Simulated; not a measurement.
# FeGe: element swaps in one structure, part 2 of 3

The structure type of FeGe is kept and its elements are changed: Ge → Si. Wanted are volume, gap and formation energy of each.

DFT PBE, scalar-relativistic, plane waves, PAW.

**4. Variant: ecutrho_ratio 12, occupations.method methfessel_paxton, occupations.width 0.025**

Input file input.yaml:

```yaml
crystal:
  lattice:
    - [4.9593831542, 0.0, 0.0]
    - [-2.4796915771, 4.2949517986, 0.0]
    - [0.0, 0.0, 4.0516425841]
  atoms:
    - { symbol: Fe, position: [0.5, 0.0, 0.0], spin: 1.69 }
    - { symbol: Fe, position: [0.5, 0.5, 0.0], spin: 1.69 }
    - { symbol: Fe, position: [0.0, 0.5, 0.0], spin: 1.69 }
    - { symbol: Ge, position: [0.0, 0.0, 0.0] }
    - { symbol: Ge, position: [0.3333333333, 0.6666666667, 0.5] }
    - { symbol: Ge, position: [0.6666666667, 0.3333333333, 0.5] }
basis:
  ecutwfc: 420
  ecutrho_ratio: 12
kpoints:
  mp_grid: { grid: [9, 9, 10] }
hamiltonian:
  xc: pbe
scf:
  occupations: { method: methfessel_paxton, width: 0.025 }
output:
  forces: true
  eigenvalues: true
  stress: true
magnetization:
  spin_polarized: true
```

On the command line:

```sh
$ dft run input.yaml --threads 1 --pin off --max-ram 2560MiB --backend cpu --events-out ev --progress --plain --runs-dir out
```

Standard output:

```text
Warning: RAYON_NUM_THREADS=1 ignored (pool sized by the plan → 1); use --threads N
Engine: dft, aarch64-unknown-linux-gnu
Pseudopotentials: kind: paw
Pseudopotential: Fe, paw, valence charge 16, recommended cutoff 420 eV (normal), Fe.paw
Pseudopotential: Ge, paw, valence charge 14, recommended cutoff 420 eV (normal), Ge.paw
Functional definition: PBE
  parameter kappa = 0.804
  parameter beta = 0.06672455060314922
  exchange = pbe_x(kappa = kappa, mu = beta*pi^2/3)
  correlation = pbe_c(beta = beta)
Crystal: 6 atoms, lattice volume = 86.301 Å³
Basis set: ecut = 420 eV, 1675 PW (Γ), exchange–correlation on 120×120×96 points (8 copies of the dense FFT grid, shifted against one another)
Bands: 58, of which v1, the nominal top of the filled ones, is band 45 counted from 1 (44 counted from 0)
Symmetry: 24 space group operations
Space group: P6/mmm (ITA 191), of the structure as read, at distance tolerance 4.4e-5 Å
Magnetic group: BNS 191.233 (UNI 1463), of the structure as read, at distance tolerance 4.4e-5 Å
k-points: 72 of 810
Non-local potential: Fe, projectors of the file, l = 0: 3, l = 1: 2, l = 2: 3, l = 3: 1
Non-local potential: Ge, projectors of the file, l = 0: 2, l = 1: 2, l = 2: 3, l = 3: 1
PAW form: soft (Blöchl's): semilocal exchange-correlation on the pseudo side does not see the compensation charge
PAW one-centre angular grid: Fe, 590 points (default); XC on 64 Gauss nodes
PAW one-centre angular grid: Ge, 590 points (default); XC on 64 Gauss nodes
Initial density: superposition of atomic densities (chi_scale 0.1, normalization cell)
Starting moments: Σ|m| = 5.07 μB on 3 of 6 sites
Initial wavefunctions: pseudopotential atomic-orbital guess
Functional: x = pbe(κ = 0.804, μ = 0.2195149727645171), c = pbe(β = 0.06672455060314922)
SCF iter   1: F=—  HF=-26324.627945 eV  |F-HF|=—  |Δ(HF+E_count)|=         —  Δρ=3.51e-2 (↑3.51e-2 ↓3.42e-2)  dr2=3.60e0  dr2_m=1.79e-1  M=4.141 μB ∫|m|=4.715 μB  β_m=0.30  ethr=3.10e-3  ⟨swp⟩=6.1  Hψ=27887  notcnv=0  defer=6
Mixer restart at iter 1: flushing history
preconditioner: auto → Kerker (q_TF=auto, 2.747 Å⁻¹)  [metal: Δε(μ)=0.019 eV  Ē_g=16.714 eV  σ=0.025 eV  W_gap=0.41  n_scr=26 (ndim 8)  ℏωp=32.5 eV  f_vac=0.000  D(μ)=2.41/eV (n_scr^D=20)]
spin=Collinear: Kerker preconditioning applied to the charge; magnetization (m = ρ↑ − ρ↓) channel mixes plain (no charge-response kernel on spin).
SCF iter   2: F=—  HF=-26324.884855 eV  |F-HF|=—  |Δ(HF+E_count)|=   2.57e-1  Δρ=2.35e-2 (↑2.06e-2 ↓2.35e-2)  dr2=3.09e0  dr2_m=9.35e-2  M=4.088 μB ∫|m|=4.703 μB  β_m=0.49  ethr=3.10e-3  ⟨swp⟩=2.0  Hψ=10669  notcnv=0  defer=813
SCF iter   3: F=—  HF=-26326.591315 eV  |F-HF|=—  |Δ(HF+E_count)|=    1.71e0  Δρ=2.03e-2 (↑1.50e-2 ↓2.03e-2)  dr2=2.74e0  dr2_m=3.90e-2  M=3.952 μB ∫|m|=4.588 μB  β_m=0.66  ethr=3.10e-3  ⟨swp⟩=2.0  Hψ=9375  notcnv=0  defer=836
SCF iter   4: F=—  HF=-26327.203667 eV  |F-HF|=—  |Δ(HF+E_count)|=   6.12e-1  Δρ=8.90e-3 (↑8.90e-3 ↓6.09e-3)  dr2=6.07e-1  dr2_m=3.95e-3  M=3.836 μB ∫|m|=4.486 μB  β_m=0.73  ethr=3.05e-3  ⟨swp⟩=2.5  Hψ=12690  notcnv=0  defer=793
SCF iter   5: F=—  HF=-26326.862169 eV  |F-HF|=—  |Δ(HF+E_count)|=   3.41e-1  Δρ=1.88e-2 (↑5.30e-3 ↓1.88e-2)  dr2=4.13e-1  dr2_m=4.78e-2  M=4.052 μB ∫|m|=4.667 μB  β_m=0.86  ethr=6.74e-4  ⟨swp⟩=3.0  Hψ=13301  notcnv=0  defer=765
SCF iter   6: F=—  HF=-26327.115980 eV  |F-HF|=—  |Δ(HF+E_count)|=   2.54e-1  Δρ=7.70e-3 (↑3.92e-3 ↓7.70e-3)  dr2=8.82e-2  dr2_m=4.64e-3  M=4.076 μB ∫|m|=4.715 μB  β_m=0.79  ethr=4.59e-4  ⟨swp⟩=2.2  Hψ=14596  notcnv=0  defer=752
SCF iter   7: F=—  HF=-26327.132171 eV  |F-HF|=—  |Δ(HF+E_count)|=         —  Δρ=3.45e-3 (↑1.23e-3 ↓3.45e-3)  dr2=1.79e-2  dr2_m=1.75e-3  M=4.069 μB ∫|m|=4.743 μB  β_m=0.79  ethr=9.80e-5  ⟨swp⟩=3.0  Hψ=15813  notcnv=0  defer=753
Mixer restart at iter 7: flushing history
SCF iter   8: F=—  HF=-26327.131970 eV  |F-HF|=—  |Δ(HF+E_count)|=   2.02e-4  Δρ=2.42e-3 (↑2.42e-3 ↓1.39e-3)  dr2=8.81e-3  dr2_m=2.70e-4  M=4.071 μB ∫|m|=4.738 μB  β_m=0.68  ethr=1.99e-5  ⟨swp⟩=2.2  Hψ=15753  notcnv=0  defer=749
SCF iter   9: F=—  HF=-26327.130285 eV  |F-HF|=—  |Δ(HF+E_count)|=   1.68e-3  Δρ=6.62e-4 (↑4.97e-4 ↓6.62e-4)  dr2=2.75e-3  dr2_m=3.22e-5  M=4.068 μB ∫|m|=4.740 μB  β_m=0.76  ethr=9.79e-6  ⟨swp⟩=2.0  Hψ=15478  notcnv=0  defer=749
SCF iter  10: F=—  HF=-26327.130273 eV  |F-HF|=—  |Δ(HF+E_count)|=   1.17e-5  Δρ=4.01e-4 (↑4.01e-4 ↓3.51e-4)  dr2=8.30e-4  dr2_m=5.17e-6  M=4.072 μB ∫|m|=4.742 μB  β_m=0.88  ethr=3.06e-6  ⟨swp⟩=2.0  Hψ=10622  notcnv=0  defer=749
SCF iter  11: F=—  HF=-26327.130467 eV  |F-HF|=—  |Δ(HF+E_count)|=   1.94e-4  Δρ=2.12e-4 (↑2.12e-4 ↓2.06e-4)  dr2=1.79e-4  dr2_m=2.27e-6  M=4.076 μB ∫|m|=4.745 μB  β_m=0.71  ethr=9.22e-7  ⟨swp⟩=2.0  Hψ=13552  notcnv=0  defer=749
SCF iter  12: F=—  HF=-26327.129695 eV  |F-HF|=—  |Δ(HF+E_count)|=         —  Δρ=3.20e-4 (↑8.78e-5 ↓3.20e-4)  dr2=7.73e-5  dr2_m=2.42e-5  M=4.067 μB ∫|m|=4.741 μB  β_m=0.71  ethr=1.99e-7  ⟨swp⟩=2.0  Hψ=12866  notcnv=0  defer=749
Mixer restart at iter 12: flushing history
iteration 12: the input's own smearing fills from here on; a Gaussian of 0.025 eV has filled iterations ahead of it
SCF iter  13: F=—  HF=-26327.129714 eV  |F-HF|=—  |Δ(HF+E_count)|=   1.86e-5  S|Δr|=    0.00e0  Δρ=2.40e-4 (↑2.40e-4 ↓1.16e-4)  dr2=8.26e-5  dr2_m=4.12e-6  M=4.067 μB ∫|m|=4.741 μB  β_m=0.63  ethr=8.59e-8  ⟨swp⟩=2.1  Hψ=13469  notcnv=0  defer=749
SCF iter  14: F=—  HF=-26327.129709 eV  |F-HF|=—  |Δ(HF+E_count)|=   5.10e-6  S|Δr|=    0.00e0  Δρ=2.03e-4 (↑7.27e-5 ↓2.03e-4)  dr2=6.23e-5  dr2_m=4.54e-6  M=4.065 μB ∫|m|=4.739 μB  β_m=0.60  ethr=8.59e-8  ⟨swp⟩=2.0  Hψ=13484  notcnv=0  defer=749
SCF iter  15: F=—  HF=-26327.129706 eV  |F-HF|=—  |Δ(HF+E_count)|=   2.60e-6  S|Δr|=    0.00e0  Δρ=6.54e-5 (↑2.53e-5 ↓6.54e-5)  dr2=7.90e-6  dr2_m=7.01e-7  M=4.065 μB ∫|m|=4.739 μB  β_m=0.61  ethr=6.93e-8  ⟨swp⟩=1.7  Hψ=8085  notcnv=0  defer=749
SCF iter  16: F=—  HF=-26327.129706 eV  |F-HF|=—  |Δ(HF+E_count)|=   2.85e-7  S|Δr|=    0.00e0  Δρ=1.58e-5 (↑1.58e-5 ↓1.53e-5)  dr2=1.51e-6  dr2_m=4.01e-8  M=4.065 μB ∫|m|=4.739 μB  β_m=0.75  ethr=8.78e-9  ⟨swp⟩=2.0  Hψ=12004  notcnv=0  defer=749
SCF iter  17: F=—  HF=-26327.129707 eV  |F-HF|=—  |Δ(HF+E_count)|=   3.12e-7  S|Δr|=    0.00e0  Δρ=8.07e-6 (↑8.07e-6 ↓6.72e-6)  dr2=3.14e-7  dr2_m=1.91e-9  M=4.065 μB ∫|m|=4.738 μB  β_m=0.87  ethr=1.68e-9  ⟨swp⟩=2.0  Hψ=9939  notcnv=0  defer=749
SCF iter  18: F=—  HF=-26327.129707 eV  |F-HF|=—  |Δ(HF+E_count)|=   6.44e-8  S|Δr|=    0.00e0  Δρ=1.03e-5 (↑1.03e-5 ↓7.88e-6)  dr2=2.81e-7  dr2_m=1.50e-9  M=4.065 μB ∫|m|=4.738 μB  β_m=0.94  ethr=3.49e-10  ⟨swp⟩=2.0  Hψ=9722  notcnv=0  defer=749
SCF iter  19: F=-26327.129707 eV  HF=-26327.129707 eV  |F-HF|=1.62e-9  |Δ(HF+E_count)|=   2.32e-8  S|Δr|=    0.00e0  Δρ=1.38e-6 (↑9.42e-7 ↓1.38e-6)  dr2=3.63e-9  dr2_m=8.64e-11  M=4.065 μB ∫|m|=4.739 μB  ethr=1.11e-10  ⟨swp⟩=9.1  Hψ=32724  notcnv=0
SCF 1 converged in 19 iterations: F = -26327.129707 eV  dr2 = 3.63e-9
this state was not tested for a lower state beside it, because cold or Methfessel-Paxton smearing, or corrected tetrahedra, fill the levels in a way that the test cannot read (fill_not_monotonic; see scf.lower_state_search)
SCF converged after 19 iterations
Magnetization: 4.0651 μB (47.0326 up, 42.9674 down)
Absolute magnetization: 4.7407 μB (∫|ρ↑−ρ↓|, with the PAW one-centre terms)
Spin contamination: 0.1156 ħ² per cell (⟨S²⟩ above its minimum at these occupations)
Per-site moments (μB) at R_I (Å): [(1.4412564087931257, 1.022872775549249), (1.441256408793127, 1.022872775549249), (1.4412564087931257, 1.022872775549249), (-0.07046389933866348, 1.022872775549249), (-0.043745472311778104, 1.0232640446387202), (-0.04374547231177808, 1.0232640446387202)]
Free energy (F): -26327.129707 eV
Harris-Foulkes:  -26327.129707 eV  (|F-HF|=1.62e-9)
Internal energy: -26327.129852 eV  (E = F + TS)
E sigma→0 (E₀):  -26327.129743 eV
Entropy (-TS):   0.000145 eV (0.024 meV/atom)
Fermi energy:    14.911603 eV
--- Per-component energies (eV) ---
  E_band       = -1020.463845
  E_kinetic    = 1398.287636
  E_local      = -14179.072896  (includes V_loc(G=0)·N_el)
  E_nonlocal   = 1907.246436
  E_hartree    = 6170.958622
  E_xc         = -584.042406
  E_vxc        = -654.452970  (∫ρ·V_xc dr)
  E_paw        = -10157.904280  (= ΣΔE_a)
  E_vpaw       = -1834.393883  (= ΣTr[D̂ρ^β])
  E_aug_tail   = -0.000049  (compensation charges beyond the density's cutoff)
  E_ewald      = -10882.602915
  E_smearing   = 0.000145  (= −TS)
  E_closure    = 0.000000  (closes the sum)
  Σ components = -26327.129707   (vs F -26327.129707, Δ=0.00e0)
--- Forces (eV/Å), atoms counted from 1 ---
  atom   1  Fe     0.00000000     0.00000000     0.00000000
  atom   2  Fe     0.00000000     0.00000000     0.00000000
  atom   3  Fe     0.00000000     0.00000000     0.00000000
  atom   4  Ge     0.00000000     0.00000000     0.00000000
  atom   5  Ge     0.00000000     0.00000000     0.00000000
  atom   6  Ge     0.00000000    -0.00000000    -0.00000000
  max |Σ_I F_I| component: 9.25e-18 eV/Å
--- Stress (GPa, compression-positive) ---
       -0.025427       0.000000       0.000000
        0.000000      -0.025427      -0.000000
       -0.000000      -0.000000      -0.144028
  P = ⅓ Tr σ = -0.0650 GPa (-0.650 kbar)
--- Band table (eV; the first three rows and the last of 144) ---
  k-point 0 ↑: bands = ["-73.0312", "-72.9841", "-72.9841", "-39.3604", "-39.1813", "-39.1813", "-39.0417", "-38.9985", "-38.9985", "-38.9901", "-38.9898", "-38.9898", "-10.0928", "-10.0183", "-10.0183", "-9.9187", "-9.9187", "-9.8960", "-9.8960", "-9.8735", "-9.8735", "-9.8425", "-9.8425", "-9.8320", "-9.8141", "-9.8141", "-9.7726", "2.3108", "6.3159", "8.3259", "9.8787", "10.0863", "10.0863", "10.3510", "11.6802", "11.7415", "11.7415", "11.8472", "11.8472", "12.0680", "12.0680", "13.4001", "13.4001", "13.6343", "13.6627", "13.6627", "14.7482", "15.1867", "16.2295", "16.2295", "17.7120", "18.1399", "19.2291", "19.2291", "20.3499", "21.1706", "21.9061", "21.9061"]
  k-point 1 ↑: bands = ["-73.0312", "-72.9841", "-72.9841", "-39.3604", "-39.1813", "-39.1813", "-39.0418", "-38.9986", "-38.9986", "-38.9901", "-38.9898", "-38.9898", "-10.0924", "-10.0185", "-10.0185", "-9.9185", "-9.9185", "-9.8965", "-9.8965", "-9.8734", "-9.8734", "-9.8428", "-9.8428", "-9.8310", "-9.8138", "-9.8138", "-9.7728", "2.3992", "6.2703", "8.1598", "10.0522", "10.1496", "10.1821", "10.1821", "11.7028", "11.7028", "11.7263", "11.7485", "11.7485", "12.2419", "12.2419", "13.4006", "13.4006", "13.6302", "13.6549", "13.6549", "14.7876", "15.1867", "16.0436", "16.0436", "17.3984", "18.5762", "19.0937", "19.0937", "19.1831", "21.4505", "21.4505", "22.4328"]
  k-point 2 ↑: bands = ["-73.0312", "-72.9841", "-72.9841", "-39.3602", "-39.1813", "-39.1813", "-39.0422", "-38.9987", "-38.9987", "-38.9901", "-38.9898", "-38.9898", "-10.0914", "-10.0190", "-10.0190", "-9.9179", "-9.9179", "-9.8978", "-9.8978", "-9.8731", "-9.8731", "-9.8439", "-9.8439", "-9.8283", "-9.8129", "-9.8129", "-9.7733", "2.6609", "6.0953", "7.8533", "9.4516", "10.4590", "10.4590", "10.7657", "11.5222", "11.5222", "11.7741", "11.7741", "11.7932", "12.5046", "12.5046", "13.4015", "13.4015", "13.6195", "13.6350", "13.6350", "14.8124", "15.1868", "15.5094", "15.5094", "16.7501", "17.7945", "18.7477", "18.7477", "19.7606", "20.7704", "20.7704", "24.0962"]
  k-point 71 ↓: bands = ["-71.3519", "-71.3519", "-71.3270", "-37.5816", "-37.5816", "-37.5395", "-37.4481", "-37.4481", "-37.4070", "-37.4070", "-37.3945", "-37.3833", "-10.0960", "-10.0348", "-10.0348", "-9.9597", "-9.9124", "-9.9124", "-9.9090", "-9.9090", "-9.8678", "-9.8459", "-9.8428", "-9.8428", "-9.8186", "-9.8033", "-9.8033", "5.5491", "5.5491", "5.9091", "8.8955", "8.8955", "9.3107", "11.8142", "11.8142", "12.6903", "12.6903", "12.7602", "13.5831", "13.5831", "14.2798", "14.2844", "14.2844", "14.6370", "14.6465", "14.8968", "14.8968", "15.7018", "16.2872", "18.2811", "18.2811", "18.9532", "18.9532", "20.0175", "21.7552", "24.7996", "25.0355", "25.0355"]
```

Wall time 88 s (1 thread of Arm Neoverse V1, shared host); peak memory 0.95 GiB.

```tsv
run	ending	energy change	pressure (GPa)	gap (eV)	abs. moment (μB)	force (eV/Å)	cycles	time
step 3	converged	0	0.0	0.00	4.76	0.00	-	5.3 min
variant	converged	+0.1 meV/atom (σ→0)	-0.1	0.00	4.74	0.00	19	88 s
```

Changing the numerical grids and smearing leaves the energy as it was (+0.1 meV/atom).

**5. The substitution Ge → Si**

The start of FeSi: fractional positions of relaxed FeGe, cell scaled by 0.976, a guess from tabulated radii. Atoms that may carry a moment start with parallel spins.

**6. Probe: one point at the start (FeSi)**

Input file input.yaml:

```yaml
crystal:
  lattice:
    - [4.8407895725, 0.0, 0.0]
    - [-2.4203947863, 4.1922467442, 0.0]
    - [0.0, 0.0, 3.9547557757]
  atoms:
    - { symbol: Fe, position: [0.5, 0.0, 0.0], spin: 4.0 }
    - { symbol: Fe, position: [0.5, 0.5, 0.0], spin: 4.0 }
    - { symbol: Fe, position: [0.0, 0.5, 0.0], spin: 4.0 }
    - { symbol: Si, position: [0.0, 0.0, 0.0] }
    - { symbol: Si, position: [0.3333333333, 0.6666666667, 0.5] }
    - { symbol: Si, position: [0.6666666667, 0.3333333333, 0.5] }
basis:
  ecutwfc: 420
kpoints:
  mp_grid: { grid: [6, 6, 4] }
hamiltonian:
  xc: pbe
scf:
  occupations: { method: gaussian, width: 0.1 }
  lower_state_search: "off"
output:
  forces: true
  stress: true
  eigenvalues: true
  populations: true
magnetization:
  spin_polarized: true
```

On the command line:

```sh
$ dft run input.yaml --threads 1 --pin off --max-ram 2560MiB --backend cpu --events-out ev --progress --plain --runs-dir out
```

Standard output, cut to the lines that bear on the results:

```text
Warning: RAYON_NUM_THREADS=1 ignored (pool sized by the plan → 1); use --threads N
[...]
[... 2 set-up lines as earlier in the session ...]
Pseudopotential: Si, paw, valence charge 4, recommended cutoff 420 eV (normal), Si.paw
[... 1 set-up line as earlier in the session ...]
[...]
Crystal: 6 atoms, lattice volume = 80.257 Å³
[...]
       -0.000000      -2.475354       0.000000
        0.000000       0.000000      -8.359270
  P = ⅓ Tr σ = -4.4367 GPa (-44.367 kbar)
--- Band table (eV; the first three rows and the last of 42) ---
[...]
--- Löwdin populations: 6 sites ---
  site symbol       q [e]    m [muB]
     0     Fe     15.6677     1.2536
     1     Fe     15.6677     1.2536
     2     Fe     15.6677     1.2536
     3     Si      4.1035    -0.1425
     4     Si      4.1198    -0.0889
     5     Si      4.1198    -0.0889
  spilling = 0.010896 (of n_electrons = 60.000000)
```

Run time: 15 s. Hardware: 1 thread of Arm Neoverse V1, shared host; peak memory 0.41 GiB.

By site:

```tsv
atom	moment in the atom's sphere (μB)	Löwdin electrons
Fe1	1.23	15.67
Fe2	1.23	15.67
Fe3	1.23	15.67
Si4	-0.06	4.10
Si5	-0.05	4.12
Si6	-0.05	4.12
```

The Löwdin counts miss 0.65 of the 60 electrons, which the atomic orbitals do not span, so they are no charges.

The probe gives pressure -4.4 GPa, largest force 0.00 eV/Å, gap on this mesh none (metal). By this gap the next run takes a mesh of 9×9×10.

(Part 2 of 3 ends here.)
